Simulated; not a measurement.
# Y2C: stress in a strained cell, part 2 of 2

Aim: deform Y2C (equal xy, yz and zx engineering shear strains of -1 %) and compute stress, forces and field gradients with LAPW, PAW and all-electron datasets made for the crystal.

DFT PBEsol; a database cell (COD). «Crystal datasets» are all-electron PAW datasets made for this crystal. Earlier steps stand in the parts before.

**5. Datasets made for this crystal**

input.yaml

```yaml
crystal:
  lattice:
    - [1.7772472332, 1.0073986381, 5.9737059001]
    - [-1.8475912406, 1.0255228305, 5.9918300925]
    - [-0.0194759927, -2.1227414686, 5.9984640073]
  atoms:
    - { symbol: "Y", position: [0.25793, 0.25793, 0.25793] }
    - { symbol: "Y", position: [0.74207, 0.74207, 0.74207] }
    - { symbol: C, position: [0.0, 0.0, 0.0] }
kpoints:
  mp_grid: { grid: [11, 11, 11] }
scf:
  occupations: { method: fermi_dirac, width: 0.05 }
hamiltonian:
  xc: pbesol
  pseudopotentials: { kind: all_electron, datasets: crystal }
output:
  forces: true
  stress: true
  eigenvalues: true
  efg: { contact_densities: true }
```

Run with:

```
dft run input.yaml --threads 1 --pin off --max-ram 4096MiB --backend cpu --events-out ev --progress --plain --runs-dir out
```

The program printed:

```text
basis.fft_grid_basis auto: the FFT boxes are laid along the combinations [[1, 0, -1], [-1, 1, 0], [1, 0, 0]] of the cell's own vectors, 3.609, 3.625 and 6.313 Å long. The dense box has 20×20×32 points. Along the cell's own vectors, as sized, it would have 32×36×36, 3.24 times as many. basis.fft_grid_basis: typed keeps the cell's own vectors: state it where this run's energies or levels are differenced outside the engine with another run's, or held beside a run that keeps those vectors.
hamiltonian.pseudopotentials.datasets: crystal makes datasets for this crystal and solves the spheres of its atoms anew in each pass: cutoff 240.0 eV, the density's 960.0 eV; for an error of 0.50 meV an atom under PBE, 1.5 meV for the cell; an energy difference from a run of another recipe may be off by several times the error for the cell, under r2SCAN by more, where some 0.1 meV an atom stays at smaller errors; C in spheres of 1.122 Å, 4 of its electrons in bands; Y in spheres of 1.344 Å, 11 of its electrons in bands
band count auto-derived: 25 (N_el = 26.0; filled up to band 13; 17 by the electrons, moments and atoms)
Y: output.efg is read without spin–orbit coupling, which moves field gradients at and beside such atoms by some per cent and up to a factor of two; PAW files take it under magnetization.noncollinear and magnetization.spin_orbit
Engine: dft
Pseudopotentials: kind: all_electron
Pseudopotential: Y, paw, valence charge 11, recommended cutoff 240 eV (normal), Koelling and Harmon's equation, gaussian nucleus
Pseudopotential: C, paw, valence charge 4, recommended cutoff 240 eV (normal), Koelling and Harmon's equation, gaussian nucleus
Functional definition: PBEsol
  exchange = pbesol_x
  correlation = pbesol_c
Crystal: 3 atoms, lattice volume = 68.133 Å³
Basis set: ecut = 240 eV, 563 PW (Γ), FFT grids on a1−a3, −a1+a2, a1, exchange–correlation on 40×40×64 points (8 copies of the dense FFT grid, shifted against one another)
Bands: 25, of which v1, the nominal top of the filled ones, is band 13 counted from 1 (12 counted from 0)
Symmetry: 2 space group operations
Space group: P-1 (ITA 2), of the structure as read, at distance tolerance 4.1e-5 Å
k-points: 666 of 1331
Non-local potential: Y, projectors of the file, l = 0: 2, l = 1: 2, l = 2: 1
Non-local potential: C, projectors of the file, l = 0: 1, l = 1: 2
PAW form: soft (Blöchl's): semilocal exchange-correlation on the pseudo side does not see the compensation charge
PAW one-centre angular grid: Y, 590 points (default); XC on its mesh's 1885 points in the sphere
PAW one-centre angular grid: C, 110 points (default); XC on its mesh's 2007 points in the sphere
Initial density: superposition of atomic densities (neutral atoms: chi_scale 0, normalization atom)
Initial wavefunctions: pseudopotential atomic-orbital guess
Functional: x = pbesol(κ = 0.804, μ = 0.12345679012345678), c = pbesol(β = 0.046)
iter 1 solved again at ethr=7.64e-2 eV; its pass at ethr=1.00e-1 eV (dr2=1.99e1 eV) is discarded
SCF iter   1: F=—  HF=-185168.836966 eV  |F-HF|=—  |Δ(HF+E_count)|=         —  Δρ=1.04e-1  dr2=1.95e1  ethr=7.64e-2  ⟨swp⟩=2.0  Hψ=87939  notcnv=0
preconditioner: auto → Kerker (q_TF=auto, 2.324 Å⁻¹)  [metal: Δε(μ)=0.004 eV  Ē_g=9.767 eV  σ=0.050 eV  W_gap=0.02  n_scr=16 (ndim 8)  ℏωp=14.2 eV  f_vac=0.000  D(μ)=2.42/eV (n_scr^D=22)]
SCF iter   2: F=—  HF=-185165.694986 eV  |F-HF|=—  |Δ(HF+E_count)|=    3.14e0  Δρ=3.40e-2  dr2=3.45e0  ethr=7.52e-2  ⟨swp⟩=2.0  Hψ=33310  notcnv=0  defer=10
SCF iter   3: F=—  HF=-185165.159442 eV  |F-HF|=—  |Δ(HF+E_count)|=   5.36e-1  Δρ=2.07e-2  dr2=6.37e-1  ethr=1.33e-2  ⟨swp⟩=3.4  Hψ=37791  notcnv=0  defer=20
iter 4 solved again at ethr=2.01e-4 eV; its pass at ethr=2.45e-3 eV (dr2=5.23e-2 eV) is discarded
SCF iter   4: F=—  HF=-185165.053819 eV  |F-HF|=—  |Δ(HF+E_count)|=   1.06e-1  Δρ=4.16e-3  dr2=5.20e-2  ethr=2.01e-4  ⟨swp⟩=2.0  Hψ=74666  notcnv=0  defer=2
SCF iter   5: F=—  HF=-185165.043686 eV  |F-HF|=—  |Δ(HF+E_count)|=   1.01e-2  Δρ=1.47e-3  dr2=1.07e-3  ethr=2.00e-4  ⟨swp⟩=2.8  Hψ=34607  notcnv=0
SCF iter   6: F=—  HF=-185165.045447 eV  |F-HF|=—  |Δ(HF+E_count)|=   1.76e-3  Δρ=4.14e-4  dr2=1.42e-4  ethr=4.10e-6  ⟨swp⟩=3.0  Hψ=39941  notcnv=0
SCF iter   7: F=—  HF=-185165.045449 eV  |F-HF|=—  |Δ(HF+E_count)|=   1.82e-6  Δρ=1.25e-4  dr2=1.09e-5  ethr=5.45e-7  ⟨swp⟩=2.0  Hψ=25675  notcnv=0
SCF iter   8: F=—  HF=-185165.045447 eV  |F-HF|=—  |Δ(HF+E_count)|=   2.36e-6  Δρ=2.31e-5  dr2=3.77e-7  ethr=4.20e-8  ⟨swp⟩=2.2  Hψ=25816  notcnv=0
SCF iter   9: F=-185165.045447 eV  HF=-185165.045447 eV  |F-HF|=4.96e-8  |Δ(HF+E_count)|=   5.37e-8  Δρ=7.02e-6  dr2=7.18e-8  ethr=1.45e-9  ⟨swp⟩=3.4  Hψ=29149  notcnv=0
SCF 1 converged in 9 iterations: F = -185165.045446 eV  dr2 = 7.18e-8
  Residual-converged pass: ⟨swp⟩=3.4  Hψ=28405  notcnv=0  max |occ|·‖R‖ = 6.4e-6 eV (tolerance 6.5e-6 eV)  dr2=7.27e-8  dr2_onsite=1.44e-8  max |Δocc| = 9.4e-10
SCF converged after 9 iterations
Free energy (F): -185165.045446 eV
Harris-Foulkes:  -185165.045446 eV  (|F-HF|=4.96e-8)
Internal energy: -185165.019898 eV  (E = F + TS)
E sigma→0 (E₀):  -185165.032672 eV
Entropy (-TS):   -0.025548 eV (-8.516 meV/atom)
Past the cutoff: the bands carry plane waves up to 1.75 times it, of which those up to 1.5 times it add -0.000340 eV an atom, each by itself; the spheres take 0.000177 eV an atom off the energy for waves past 1.75 times it
By the cutoff:   a pressure is off by up to 0.006 GPa (1.2 times the spheres' own share and the shells' term, over an atom's volume, and 0.004 GPa: a bound that held against runs at twice the plane waves)
Past the cutoffs: a stress includes 0.0020 GPa for waves and charges beyond them, in addition to the slope of what the spheres take
In the spheres:  the bands' charges fall short by 2.4e-7 e at most (sound up to 1e-3)
Fermi energy:    10.992483 eV
--- Per-component energies (eV) ---
  The terms above E_closure are by the made datasets' own strengths, without shells solved beside the bands.
--- Forces (eV/Å), atoms counted from 1 ---
  atom   1  Y     -0.06293557    -0.05495747     0.53953269
  atom   2  Y      0.06293557     0.05495747    -0.53953269
  atom   3  C      0.00000000     0.00000000     0.00000000
  max |Σ_I F_I| component: 0.00e0 eV/Å
--- Stress (GPa, compression-positive) ---
       -3.497215       0.513729       0.499724
        0.513729      -3.549288       0.474002
        0.499724       0.474002      -1.427243
  P = ⅓ Tr σ = -2.8246 GPa (-28.246 kbar)
--- PAW observables at the nuclei: V_zz in 10²¹ V/m², potentials from the cell's mean, atoms counted from 1 ---
  atom   1  Y  V_zz =    -1.565937   η = 0.5436   by run symmetry: allowed
            electrostatic potential = -5713.596747 V   contact ρ = 443221.175615 e/Å³
  atom   2  Y  V_zz =    -1.565937   η = 0.5436   by run symmetry: allowed
            electrostatic potential = -5713.596747 V   contact ρ = 443221.175615 e/Å³
  atom   3  C  V_zz =    +0.737908   η = 0.3444   by run symmetry: allowed
            electrostatic potential = -417.270789 V   contact ρ = 862.872013 e/Å³
--- Band table (eV; the first three rows and the last of 666) ---
  k-point 0: bands = ["-30.8767", "-30.8027", "-11.2692", "-10.7464", "-10.7292", "-10.6655", "-10.6621", "-10.6405", "1.9050", "7.6988", "9.1225", "9.7311", "9.7848", "13.0760", "13.1397", "13.2952", "14.8842", "15.0273", "15.1748", "15.8360", "15.9052", "16.5818"]
  k-point 1: bands = ["-30.8720", "-30.8009", "-11.2541", "-10.7833", "-10.7427", "-10.6996", "-10.6702", "-10.6431", "1.9763", "7.8478", "8.8334", "9.7795", "10.0271", "12.8416", "13.2102", "13.3732", "14.0771", "14.9374", "15.5370", "15.9517", "16.0224", "16.9735"]
  k-point 2: bands = ["-30.8590", "-30.7962", "-11.2142", "-10.8838", "-10.7915", "-10.7708", "-10.6870", "-10.6575", "2.1544", "8.2534", "8.4840", "9.8541", "10.2621", "12.2557", "13.2213", "13.5110", "13.6084", "15.0234", "15.3158", "16.0815", "16.6186", "17.1672"]
  k-point 665: bands = ["-30.8075", "-30.7881", "-11.2411", "-11.1429", "-10.8867", "-10.8682", "-10.7835", "-10.7528", "2.5764", "8.2359", "9.5457", "9.9257", "10.5982", "10.9425", "11.9724", "14.3913", "14.7126", "15.4115", "16.0432", "16.3722", "16.7035", "18.0898"]
```

It took 77 s on 1 thread of Intel Xeon 6975P-C (Granite Rapids), shared host; peak memory 2 GiB.

Result: pressure -2.82 GPa; no gap; largest force 0.546 eV/Å; Vzz Y1 -1.57 (η = 0.54), C3 0.74 (η = 0.34) (10²¹ V/m²).

**6. Stress and forces compared**

Stress (GPa, compression positive):

| method | xx | yy | zz | yz | xz | xy |
| --- | --- | --- | --- | --- | --- | --- |
| LAPW | -3.50 | -3.55 | -1.43 | 0.47 | 0.50 | 0.51 |
| PAW | -3.50 | -3.56 | -1.44 | 0.47 | 0.50 | 0.51 |
| crystal datasets | -3.50 | -3.55 | -1.43 | 0.47 | 0.50 | 0.51 |

Forces (eV/Å):

```
atom  LAPW x  LAPW y  LAPW z   PAW x   PAW y   PAW z  crystal datasets x  crystal datasets y  crystal datasets z
  Y1  -0.063  -0.055   0.540  -0.063  -0.055   0.541              -0.063              -0.055               0.540
  Y2   0.063   0.055  -0.540   0.063   0.055  -0.541               0.063               0.055              -0.540
  C3   0.000   0.000   0.000   0.000   0.000   0.000               0.000               0.000               0.000
```

| method | pressure (GPa) | largest force (eV/Å) | Vzz Y1 (10²¹ V/m²) | Vzz C3 (10²¹ V/m²) | SCF cycles, by the record's count |
| --- | --- | --- | --- | --- | --- |
| LAPW | -2.82 | 0.546 | – | – | 11 |
| PAW | -2.83 | 0.547 | -1.58 | 0.74 | 6 |
| crystal datasets | -2.82 | 0.546 | -1.57 | 0.74 | 9 |

**7. What came out**

This closing draws on all 2 parts.

| quantity | value |
| --- | --- |
| pressure | LAPW -2.82, PAW -2.83, crystal datasets -2.82 GPa |
| largest shear or deviatoric stress (LAPW) | 1.40 GPa |

In words: The largest part of the stress beyond the pressure is 1.40 GPa in size, in the zz component; the atoms are carried along and not relaxed. No run of the undeformed cell stands beside it, so pressure and stress hold what the given cell had before the change, as far as its symmetry allows. PAW: stress within 0.02 GPa of LAPW, forces within 2 meV/Å. Crystal datasets: stress within 0.01 GPa of LAPW, forces within 1 meV/Å.
